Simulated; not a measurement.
# CrCo3 (Pm-3m): notebook

Aim: see how the results for CrCo3 move with the level of theory and the settings. Levels: PBEsol, PBEsol+D3(BJ), PBEsol+D3(BJ)-ATM, PBEsol+D4. Tasks: relaxation of cell and atoms.

Program: an electronic-structure code. These are calculated values, not measurements. Logs are shortened: lines on timing, memory, paths and dates and some standing lists are left out, and cuts for length are marked.

### Step 1. The structure

Symmetry: Pm-3m, No. 221, cubic system. The conventional cell has a = 3.540 Å, b = 3.540 Å, c = 3.540 Å, α = 90.00°, β = 90.00°, γ = 90.00°. Co (site symmetry 4/mmm) is surrounded by 8 Co at 2.50 Å and 4 Cr at 2.50 Å. Around Cr (site symmetry m-3m) lie 12 Co at 2.50 Å.

The cell comes from a database or a generator and needn't be the stable form of this composition.

### Step 2. Relaxation of cell and atoms, PBEsol, collinear spin, ferromagnetic start

input.yaml reads:

```yaml
crystal:
  lattice:
    - [3.53997204, 0.0, 0.0]
    - [0.0, 3.53997204, 0.0]
    - [0.0, 0.0, 3.53997204]
  atoms:
    - { symbol: Co, position: [0.0, 0.5, 0.5], spin: 2.0 }
    - { symbol: Co, position: [0.5, 0.0, 0.5], spin: 2.0 }
    - { symbol: Co, position: [0.5, 0.5, 0.0], spin: 2.0 }
    - { symbol: Cr, position: [0.0, 0.0, 0.0], spin: 3.0 }
hamiltonian:
  xc: pbesol
  pseudopotentials: { kind: paw }
magnetization:
  spin_polarized: true
kpoints:
  mp_grid: { grid: [8, 8, 8] }
scf:
  occupations: { method: fermi_dirac, width: 0.05 }
output:
  forces: true
  stress: true
  eigenvalues: true
relax:
  f_tol: 0.01
  max_steps: 40
  cell: { stress_tol: 0.05 }
```

Potentials or basis: built-in PAW.

On the command line:

```sh
$ dft run input.yaml --threads 2 --pin off --max-ram 5632MiB --backend cpu --events-out ev --progress --plain --runs-dir out
```

The log of the run:

```text
Warning: RAYON_NUM_THREADS=2 ignored (pool sized by the plan → 2); use --threads N
Engine: dft, aarch64-unknown-linux-gnu
Pseudopotentials: kind: paw
Pseudopotential: Co, paw, valence charge 17, recommended cutoff 420 eV (normal), Co.paw
Pseudopotential: Cr, paw, valence charge 14, recommended cutoff 420 eV (normal), Cr.paw
Functional definition: PBEsol
  exchange = pbesol_x
  correlation = pbesol_c
Crystal: 4 atoms, lattice volume = 44.361 Å³
Basis set: ecut = 420 eV, 847 PW (Γ), exchange–correlation on 48×48×48 points (8 copies of the dense FFT grid, shifted against one another)
Bands: 45, of which v1, the nominal top of the filled ones, is band 33 counted from 1 (32 counted from 0)
Symmetry: 48 space group operations
Space group: Pm-3m (ITA 221), of the structure as read, at distance tolerance 3.5e-5 Å
Magnetic group: BNS 221.92 (UNI 1594), of the structure as read, at distance tolerance 3.5e-5 Å
k-points: 35 of 512
Non-local potential: Co, projectors of the file, l = 0: 3, l = 1: 2, l = 2: 3, l = 3: 1
Non-local potential: Cr, projectors of the file, l = 0: 3, l = 1: 2, l = 2: 3, l = 3: 1
PAW form: soft (Blöchl's): semilocal exchange-correlation on the pseudo side does not see the compensation charge
PAW frozen core: Co, regenerated for the run's functional, and the local potential with it (the file was generated under x = pbe(κ = 0.804, μ = 0.2195149727645171), c = pbe(β = 0.06672455060314922))
PAW frozen core: Cr, regenerated for the run's functional, and the local potential with it (the file was generated under x = pbe(κ = 0.804, μ = 0.2195149727645171), c = pbe(β = 0.06672455060314922))
PAW one-centre angular grid: Co, 590 points (default); XC on 64 Gauss nodes
PAW one-centre angular grid: Cr, 590 points (default); XC on 64 Gauss nodes
Initial density: superposition of atomic densities (chi_scale 0.1, normalization cell)
Starting moments: Σ|m| = 9 μB on 4 of 4 sites
Initial wavefunctions: pseudopotential atomic-orbital guess
Functional: x = pbesol(κ = 0.804, μ = 0.12345679012345678), c = pbesol(β = 0.046)
SCF iter   1: F=—  HF=-18627.521615 eV  |F-HF|=—  |Δ(HF+E_count)|=         —  Δρ=1.29e-1 (↑1.29e-1 ↓6.16e-2)  dr2=1.09e1  dr2_m=1.05e0  M=6.515 μB ∫|m|=6.651 μB  β_m=0.30  ethr=3.10e-3  ⟨swp⟩=5.7  Hψ=10462  notcnv=0  defer=6
Mixer restart at iter 1: flushing history
preconditioner: auto → Kerker (q_TF=auto, 2.908 Å⁻¹)  [metal: Δε(μ)=0.014 eV  Ē_g=8.529 eV  σ=0.050 eV  W_gap=0.07  n_scr=18 (ndim 8)  ℏωp=32.0 eV  f_vac=0.000  D(μ)=7.23/eV (n_scr^D=122)]
spin=Collinear: Kerker preconditioning applied to the charge; magnetization (m = ρ↑ − ρ↓) channel mixes plain (no charge-response kernel on spin).
SCF iter   2: F=—  HF=-18625.188071 eV  |F-HF|=—  |Δ(HF+E_count)|=    2.33e0  Δρ=6.85e-2 (↑6.85e-2 ↓3.25e-2)  dr2=3.72e0  dr2_m=4.89e-1  M=6.369 μB ∫|m|=6.525 μB  β_m=0.43  ethr=3.10e-3  ⟨swp⟩=2.2  Hψ=5730  notcnv=0  defer=240
SCF iter   3: F=—  HF=-18626.433751 eV  |F-HF|=—  |Δ(HF+E_count)|=    1.25e0  Δρ=3.22e-2 (↑3.22e-2 ↓3.06e-2)  dr2=5.51e-1  dr2_m=3.20e-1  M=5.783 μB ∫|m|=6.010 μB  β_m=0.59  ethr=3.10e-3  ⟨swp⟩=2.7  Hψ=5363  notcnv=0  defer=240
SCF iter   4: F=—  HF=-18627.176509 eV  |F-HF|=—  |Δ(HF+E_count)|=   7.43e-1  Δρ=4.00e-2 (↑2.09e-2 ↓4.00e-2)  dr2=4.17e-1  dr2_m=3.30e-1  M=4.955 μB ∫|m|=5.261 μB  β_m=0.79  ethr=8.47e-4  ⟨swp⟩=2.1  Hψ=4507  notcnv=0  defer=244
SCF iter   5: F=—  HF=-18627.449572 eV  |F-HF|=—  |Δ(HF+E_count)|=   2.73e-1  Δρ=2.37e-2 (↑2.37e-2 ↓2.03e-2)  dr2=1.08e-1  dr2_m=1.59e-1  M=4.096 μB ∫|m|=4.426 μB  β_m=0.90  ethr=6.42e-4  ⟨swp⟩=2.6  Hψ=5114  notcnv=0  defer=248
SCF iter   6: F=—  HF=-18628.837100 eV  |F-HF|=—  |Δ(HF+E_count)|=         —  Δρ=1.38e-1 (↑1.38e-1 ↓1.08e-1)  dr2=2.66e-1  dr2_m=6.08e0  M=0.498 μB ∫|m|=1.107 μB  β_m=1.00  ethr=1.65e-4  ⟨swp⟩=2.2  Hψ=6395  notcnv=0  defer=228
Mixer restart at iter 6: flushing history
SCF iter   7: F=—  HF=-18628.374186 eV  |F-HF|=—  |Δ(HF+E_count)|=   4.63e-1  Δρ=8.89e-2 (↑8.89e-2 ↓4.71e-2)  dr2=9.65e-1  dr2_m=1.63e0  M=0.711 μB ∫|m|=2.989 μB  β_m=0.90  ethr=7.69e-5  ⟨swp⟩=3.1  Hψ=7273  notcnv=0  defer=228
SCF iter   8: F=—  HF=-18628.585498 eV  |F-HF|=—  |Δ(HF+E_count)|=   2.11e-1  Δρ=6.86e-2 (↑4.35e-2 ↓6.86e-2)  dr2=2.25e0  dr2_m=3.07e-1  M=0.507 μB ∫|m|=3.580 μB  β_m=0.85  ethr=7.69e-5  ⟨swp⟩=3.3  Hψ=8561  notcnv=0  defer=190
SCF iter   9: F=—  HF=-18628.261535 eV  |F-HF|=—  |Δ(HF+E_count)|=   3.24e-1  Δρ=6.40e-2 (↑6.40e-2 ↓1.41e-2)  dr2=8.84e-1  dr2_m=4.82e-1  M=0.861 μB ∫|m|=4.419 μB  β_m=0.80  ethr=7.69e-5  ⟨swp⟩=3.1  Hψ=8487  notcnv=0  defer=186
SCF iter  10: F=—  HF=-18628.069329 eV  |F-HF|=—  |Δ(HF+E_count)|=   1.92e-1  Δρ=2.08e-2 (↑2.08e-2 ↓1.51e-2)  dr2=1.18e-1  dr2_m=8.36e-2  M=0.878 μB ∫|m|=5.190 μB  β_m=0.77  ethr=7.69e-5  ⟨swp⟩=2.7  Hψ=6862  notcnv=0  defer=187
[... 99 lines left out ...]
SCF iter   3: F=—  HF=-18628.162841 eV  |F-HF|=—  |Δ(HF+E_count)|=  5.46e-11  Δρ=5.32e-7 (↑5.32e-7 ↓3.06e-7)  dr2=4.88e-11  dr2_m=5.53e-11  M=0.473 μB ∫|m|=3.060 μB  β_m=0.58  ethr=1.00e-12  ⟨swp⟩=2.0  Hψ=3793  notcnv=0
SCF iter   4: F=—  HF=-18628.162841 eV  |F-HF|=—  |Δ(HF+E_count)|=  1.31e-10  Δρ=5.86e-7 (↑5.86e-7 ↓1.77e-7)  dr2=7.04e-11  dr2_m=4.42e-11  M=0.473 μB ∫|m|=3.060 μB  β_m=0.79  ethr=1.00e-12  ⟨swp⟩=1.0  Hψ=3150  notcnv=0
SCF iter   5: F=—  HF=-18628.162841 eV  |F-HF|=—  |Δ(HF+E_count)|=  1.09e-10  Δρ=3.70e-7 (↑3.70e-7 ↓2.51e-7)  dr2=2.45e-11  dr2_m=2.85e-11  M=0.473 μB ∫|m|=3.060 μB  β_m=0.65  ethr=1.00e-12  ⟨swp⟩=1.0  Hψ=3150  notcnv=0
SCF iter   6: F=-18628.162841 eV  HF=-18628.162841 eV  |F-HF|=2.18e-11  |Δ(HF+E_count)|=    0.00e0  Δρ=1.37e-7 (↑1.36e-7 ↓1.37e-7)  dr2=3.08e-11  dr2_m=7.71e-13  M=0.473 μB ∫|m|=3.060 μB  ethr=1.00e-12  ⟨swp⟩=3.1  Hψ=9556  notcnv=0
the starting moments were not kept: 1 of 4 ended reversed and 3 kept their direction, counting a site from 0.1 μB. The largest reversed, site 3 (counted from 0, in the order of the report's site_moments_mub), started with +3.0 μB and closes at -1.1e0 μB in its sphere. The net magnetisation is 4.7e-1 μB in size, at most 0.1 of the 9 μB that the starting moments add up to as vectors.
SCF 6 converged in 6 iterations: F = -18628.162841 eV  dr2 = 3.08e-11
relax step   6: F+E_penalty+E_count = -18628.16284091 eV  Δ(F+E_penalty+E_count) = -5.919e-9 eV  max|allowed force component| = 2.130e-29 eV/Å  Δτ_max = 0.0000 Å  P = -0.023 GPa  Ω = 40.979 Å³  stress off target by 2.27e-2 GPa  SCF on the basis re-selected at this cell (its energy is not comparable with the rows above)  (6 SCF iters)
basis re-selected at this cell: Δ(F+E_penalty+E_count) = -5.919e-9 eV, ΔP = -0.001 GPa vs the last step (what re-selecting the basis moved, of the pressure what is left beyond the Pulay correction that the steps carried, after the strain that the cell walked since its last selection, with what the two solves' SCF thresholds leave and, on support functions, any second-order correction that the steps lacked; it is no measure of the basis error at this ecutwfc). This SCF's stress stands 2.27e-2 GPa from its target on what of the cell is left free (relax.cell.stress_tol is 5.00e-2 GPa) and its largest allowed force component is 2.13e-29 eV/Å (relax.f_tol is 1.00e-2 eV/Å): within both
an SCF from ferrimagnetic starting moments (-2.00, -2.00, 2.00, -3.00 Bohr magnetons, atom by atom) was not made, so that it is not known whether that order lies lower: the deck asks for what bars it, or types moments that do (magnetization.spin_polarized, in the input reference, names some of the keys), or the run goes by scf.lower_state_search: light, the default, which as a rule tries one only behind a close that has lost an order of both signs, or on which an open d or half-filled 4f shell of a PAW file has lost a moment that was set nearer to Hund's than to what is left; or, under a Hubbard U, one that names an f shell that the input leaves bare beside given moments, or a larger moment for a shell of low spin that is given one. standard, with a start from the atoms, tries one behind each close (in a relaxation, ahead of its steps or at their end). To set out from that order, type those moments (crystal.atoms[].spin; where shells were raised to Hund's moment, beside crystal.symmetry.detect: false) under scf.lower_state_search: light. The bands of the close that named these starting moments, or of the one ahead of a search that led to it (under cold or Methfessel-Paxton smearing those of the Gaussian ahead of it) read a cost of +186.31 meV for the turn to them, carried on from a small turn (+186.31 by the pairs of d shells alone)
SCF converged after 6 iterations
Magnetization: 0.4731 μB (32.7366 up, 32.2634 down)
Absolute magnetization: 3.0603 μB (∫|ρ↑−ρ↓|, with the PAW one-centre terms)
Spin contamination: 0.6711 ħ² per cell (⟨S²⟩ above its minimum at these occupations)
Per-site moments (μB) at R_I (Å): [(0.5858962358767902, 1.0056106051862297), (0.585896235876791, 1.0056106051862297), (0.58589623587679, 1.0056106051862297), (-1.1337364026914438, 1.0056106051862297)]
Free energy (F): -18628.162841 eV
Harris-Foulkes:  -18628.162841 eV  (|F-HF|=2.18e-11)
Internal energy: -18628.120893 eV  (E = F + TS)
E sigma→0 (E₀):  -18628.141867 eV
Entropy (-TS):   -0.041948 eV (-10.487 meV/atom)
Fermi energy:    20.452004 eV
--- Per-component energies (eV) ---
  E_band       = -777.425085
  E_kinetic    = 1716.524529
  E_local      = -9384.476577  (includes V_loc(G=0)·N_el)
  E_nonlocal   = 1441.322455
  E_hartree    = 3972.167362
  E_xc         = -616.664720
  E_vxc        = -797.535282  (∫ρ·V_xc dr)
  E_paw        = -5612.611892  (= ΣΔE_a)
  E_vpaw       = -1697.595588  (= ΣTr[D̂ρ^β])
  E_aug_tail   = 0.000444  (compensation charges beyond the density's cutoff)
  E_ewald      = -10145.107752
  E_core_change = 0.725257  (= ΣΔE_core)
  E_smearing   = -0.041948  (= −TS)
  E_closure    = -0.000000  (closes the sum)
  Σ components = -18628.162841   (vs F -18628.162841, Δ=0.00e0)
--- Forces (eV/Å), atoms counted from 1 ---
  atom   1  Co     0.00000000    -0.00000000     0.00000000
  atom   2  Co     0.00000000    -0.00000000     0.00000000
  atom   3  Co     0.00000000     0.00000000    -0.00000000
  atom   4  Cr    -0.00000000    -0.00000000    -0.00000000
  max |Σ_I F_I| component: 4.00e-29 eV/Å
--- Stress (GPa, compression-positive) ---
       -0.022652       0.000000       0.000000
        0.000000      -0.022652      -0.000000
        0.000000      -0.000000      -0.022652
  P = ⅓ Tr σ = -0.0227 GPa (-0.227 kbar)
--- Band table (eV; the first three rows and the last of 70) ---
  k-point 0 ↑: bands = ["-74.7514", "-74.6790", "-74.6790", "-50.6353", "-38.2639", "-38.2639", "-38.2639", "-38.1104", "-38.1104", "-38.1104", "-37.9809", "-37.9809", "-37.9809", "-22.1115", "-22.1115", "-22.1115", "11.2865", "15.1941", "15.1941", "15.3969", "15.9510", "15.9510", "15.9510", "18.3753", "18.3753", "18.3753", "19.7650", "19.7650", "20.3880", "20.6623", "20.6623", "20.6623", "21.8771", "21.8771", "22.4302", "22.4302", "22.4302", "23.3706", "23.3706", "23.3706", "31.8469", "31.8469", "32.0341", "35.2972", "35.2972"]
  k-point 1 ↑: bands = ["-74.7489", "-74.6813", "-74.6789", "-50.6353", "-38.2577", "-38.2577", "-38.2540", "-38.1121", "-38.1121", "-38.1109", "-37.9914", "-37.9852", "-37.9852", "-22.1162", "-22.1120", "-22.1120", "11.5089", "15.2670", "15.3334", "15.4970", "16.0320", "16.0470", "16.0470", "18.2758", "18.4418", "18.4418", "19.6665", "19.7865", "20.2466", "20.2466", "20.2938", "20.6626", "21.6185", "21.7908", "21.8540", "21.8540", "22.4224", "22.6985", "24.3712", "24.3712", "31.8619", "31.9160", "33.0202", "34.8268", "34.9485"]
  k-point 2 ↑: bands = ["-74.7421", "-74.6881", "-74.6789", "-50.6353", "-38.2412", "-38.2412", "-38.2261", "-38.1179", "-38.1179", "-38.1123", "-38.0210", "-37.9957", "-37.9957", "-22.1274", "-22.1131", "-22.1131", "12.1537", "15.3523", "15.7121", "15.7988", "16.2646", "16.3339", "16.3339", "17.9979", "18.6026", "18.6026", "19.3756", "19.3756", "19.3929", "19.8230", "20.0284", "20.5065", "20.6631", "21.2453", "21.2453", "21.5881", "21.9163", "22.4043", "25.9679", "25.9679", "31.8016", "31.9222", "33.4733", "33.4733", "33.8725"]
  k-point 34 ↓: bands = ["-74.0057", "-74.0057", "-74.0057", "-51.8537", "-37.6225", "-37.5971", "-37.5971", "-37.5971", "-37.3489", "-37.3489", "-37.3489", "-37.2599", "-37.2599", "-23.3265", "-23.3265", "-23.3265", "15.2637", "15.2637", "15.2637", "15.8277", "18.5747", "18.5747", "18.5747", "18.5903", "18.5903", "18.6834", "18.6834", "18.6834", "20.0863", "20.3556", "20.3556", "20.3556", "21.0727", "21.0727", "21.0727", "21.5121", "21.5121", "21.5693", "21.5693", "21.5693", "28.2928", "28.2928", "28.2928", "29.1969", "41.4325"]
--- Relaxed structure (4 steps of the walk, 4 accepted, 2 SCFs on fresh bases) ---
  F+E_penalty+E_count = -18628.16284091 eV   max|allowed force component| = 2.130e-29 eV/Å   (the final SCF, on the basis selected at the relaxed cell)
  cell:  # Å, volume = 40.9791 Å³
    - [3.4476318941105015, -4.975319023000359e-34, -1.2839532962581572e-34]
    - [1.604941620322695e-35, 3.4476318941105015, 6.419766481290786e-35]
    - [-7.7037197775489426e-34, 6.419766481290786e-35, 3.447631894110502]
  atoms:
    - { symbol: Co, position: [-1.8418437374489388e-35, 0.49999999999999994, 0.49999999999999994] }
    - { symbol: Co, position: [0.49999999999999994, 6.942334087368686e-36, 0.49999999999999994] }
    - { symbol: Co, position: [0.49999999999999994, 0.49999999999999994, -1.7001634499381586e-36] }
    - { symbol: Cr, position: [2.12520431244941e-35, -4.250408624915546e-37, 5.667211499945057e-37] }
```

It took 40 s on 2 threads of Arm Neoverse V1, shared host; peak memory 0.43 GiB.

What came out:

```yaml
Free_energy: -18628.1628 eV
Relaxed_volume: 10.24 Å³/atom
Relaxed_cell: a = 3.448 Å, b = 3.448 Å, c = 3.448 Å, α = 90.00°, β = 90.00°, γ = 90.00°
Space_group_after_relaxing_to_0.05_Å: Pm-3m (No. 221)
Energy_gained_by_relaxing: 37.9 meV/atom
Ionic_steps: 6
Pressure_after_relaxing: 0.0 GPa
Band_gap_on_the_k_mesh: none (metal or under the smearing width)
Net_moment: 0.47 μB per cell
Absolute_moment: 3.06 μB per cell
Site_moments: Co +0.59; Cr -1.13 μB
```

The path:
```tsv
step	energy change (eV)	largest force (eV/Å)	volume (Å³)
1	0.0000	0.0000	44.36
2	-0.1147	0.0000	42.68
3	-0.1539	0.0000	41.00
4	-0.1515	0.0000	41.00
5	-0.1515	0.0000	40.98
6	-0.1515	0.0000	40.98
```

Final structure:
```
CELL_PARAMETERS angstrom
3.44763 0.00000 0.00000
0.00000 3.44763 0.00000
0.00000 0.00000 3.44763
ATOMIC_POSITIONS crystal
Co 0.00000 0.50000 0.50000
Co 0.50000 0.00000 0.50000
Co 0.50000 0.50000 0.00000
Cr 0.00000 0.00000 0.00000
```

Levels at points of the mesh, in eV from the Fermi level:
Spin up:
```csv
k point,band 29,band 30,band 31,band 32,band 33,band 34,band 35,band 36,band 37,band 38
"(0.00, 0.00, 0.00)",-0.06,0.21,0.21,0.21,1.43,1.43,1.98,1.98,1.98,2.92
"(0.00, 0.00, -0.50)",-1.28,-1.28,-1.11,-0.48,0.01,0.01,0.21,0.87,0.87,1.93
"(0.00, -0.50, -0.50)",-1.58,-1.50,-1.50,-1.06,-0.99,0.41,0.41,0.65,1.84,1.84
"(-0.50, -0.50, -0.50)",-0.42,-0.03,-0.03,-0.03,0.03,0.03,0.03,1.22,1.22,1.22
```
Spin down:
```csv
k point,band 29,band 30,band 31,band 32,band 33,band 34,band 35,band 36
"(0.00, 0.00, 0.00)",0.55,0.90,0.90,0.90,1.05,1.05,1.53,1.53
"(0.00, 0.00, -0.50)",-0.68,-0.68,-0.55,-0.35,-0.35,-0.07,0.15,0.50
"(0.00, -0.50, -0.50)",-1.02,-0.93,-0.93,-0.56,-0.46,-0.35,0.02,0.02
"(-0.50, -0.50, -0.50)",-0.37,-0.10,-0.10,-0.10,0.62,0.62,0.62,1.06
```

Caveat: the plane-wave basis is chosen anew once the cell has moved, so the energies of steps on either side of that aren't comparable; the PAW data sets come from PBE, with cores solved anew for the run's functional, which leaves a small shift of forces and pressure; the starting moments weren't kept.

### Step 3. Relaxation of cell and atoms, PBEsol+D3(BJ), collinear spin, ferromagnetic start

input.yaml, as its differences from that of step 2:

```diff
@@ -13,2 +13,3 @@
   pseudopotentials: { kind: paw }
+  dispersion: d3bj
 magnetization:
```

Potentials or basis: built-in PAW.

On the command line:

```sh
$ dft run input.yaml --threads 2 --pin off --max-ram 5632MiB --backend cpu --events-out ev --progress --plain --runs-dir out
```

It took 51 s on 2 threads of Arm Neoverse V1, shared host; peak memory 0.43 GiB.

It converged, with:

```yaml
Free_energy: -18629.9154 eV
Relaxed_volume: 9.93 Å³/atom
Relaxed_cell: a = 3.412 Å, b = 3.412 Å, c = 3.412 Å, α = 90.00°, β = 90.00°, γ = 90.00°
Space_group_after_relaxing_to_0.05_Å: Pm-3m (No. 221)
Energy_gained_by_relaxing: 78.7 meV/atom
Ionic_steps: 8
Pressure_after_relaxing: 0.0 GPa
Band_gap_on_the_k_mesh: none (metal or under the smearing width)
Net_moment: -0.03 μB per cell
Absolute_moment: 1.62 μB per cell
Site_moments: Co +0.26; Cr -0.74 μB
```

Step by step:
| step | energy change (eV) | largest force (eV/Å) | volume (Å³) |
| --- | --- | --- | --- |
| 1 | 0.0000 | 0.0000 | 44.36 |
| 2 | -0.2300 | 0.0000 | 42.00 |
| 3 | -0.3173 | 0.0000 | 39.53 |
| 4 | -0.3177 | 0.0000 | 39.79 |
| 5 | -0.3179 | 0.0000 | 39.72 |
| 6 | -0.3147 | 0.0000 | 39.72 |
| 7 | -0.3147 | 0.0000 | 39.71 |
| 8 | -0.3147 | 0.0000 | 39.71 |

Final structure:
```
Co Cr
1.0
     3.41155    0.00000    0.00000
     0.00000    3.41155    0.00000
     0.00000    0.00000    3.41155
Co Cr
3 1
Direct
  0.00000 0.50000 0.50000
  0.50000 0.00000 0.50000
  0.50000 0.50000 0.00000
  0.00000 0.00000 0.00000
```

Levels at points of the mesh, in eV from the Fermi level:
Spin up:
```tsv
k point	band 28	band 29	band 30	band 31	band 32	band 33	band 34	band 35	band 36	band 37
(0.00, 0.00, 0.00)	-0.58	0.10	0.39	0.39	0.39	1.38	1.38	1.93	1.93	1.93
(0.00, 0.00, -0.50)	-1.37	-1.19	-1.19	-1.02	-0.34	-0.12	-0.12	0.39	0.65	0.81
(0.00, -0.50, -0.50)	-2.34	-1.51	-1.43	-1.43	-0.96	-0.88	0.29	0.29	0.38	2.04
(-0.50, -0.50, -0.50)	-1.86	-0.46	0.00	0.00	0.00	0.13	0.13	0.13	1.23	1.23
```
Spin down:
```csv
k point,band 29,band 30,band 31,band 32,band 33,band 34,band 35,band 36
"(0.00, 0.00, 0.00)",0.36,0.70,0.70,0.70,1.06,1.06,1.60,1.60
"(0.00, 0.00, -0.50)",-0.91,-0.91,-0.78,-0.40,-0.40,-0.06,-0.01,0.49
"(0.00, -0.50, -0.50)",-1.28,-1.17,-1.17,-0.67,-0.59,-0.43,-0.01,-0.01
"(-0.50, -0.50, -0.50)",-0.43,-0.08,-0.08,-0.08,0.42,0.42,0.42,1.09
```

Caveat: the plane-wave basis is chosen anew once the cell has moved, so the energies of steps on either side of that aren't comparable; pairwise dispersion overbinds metals, which lowers pressure and volume; the PAW data sets come from PBE, with cores solved anew for the run's functional, which leaves a small shift of forces and pressure; the starting moments weren't kept.

(Part 1 of 2 ends here.)
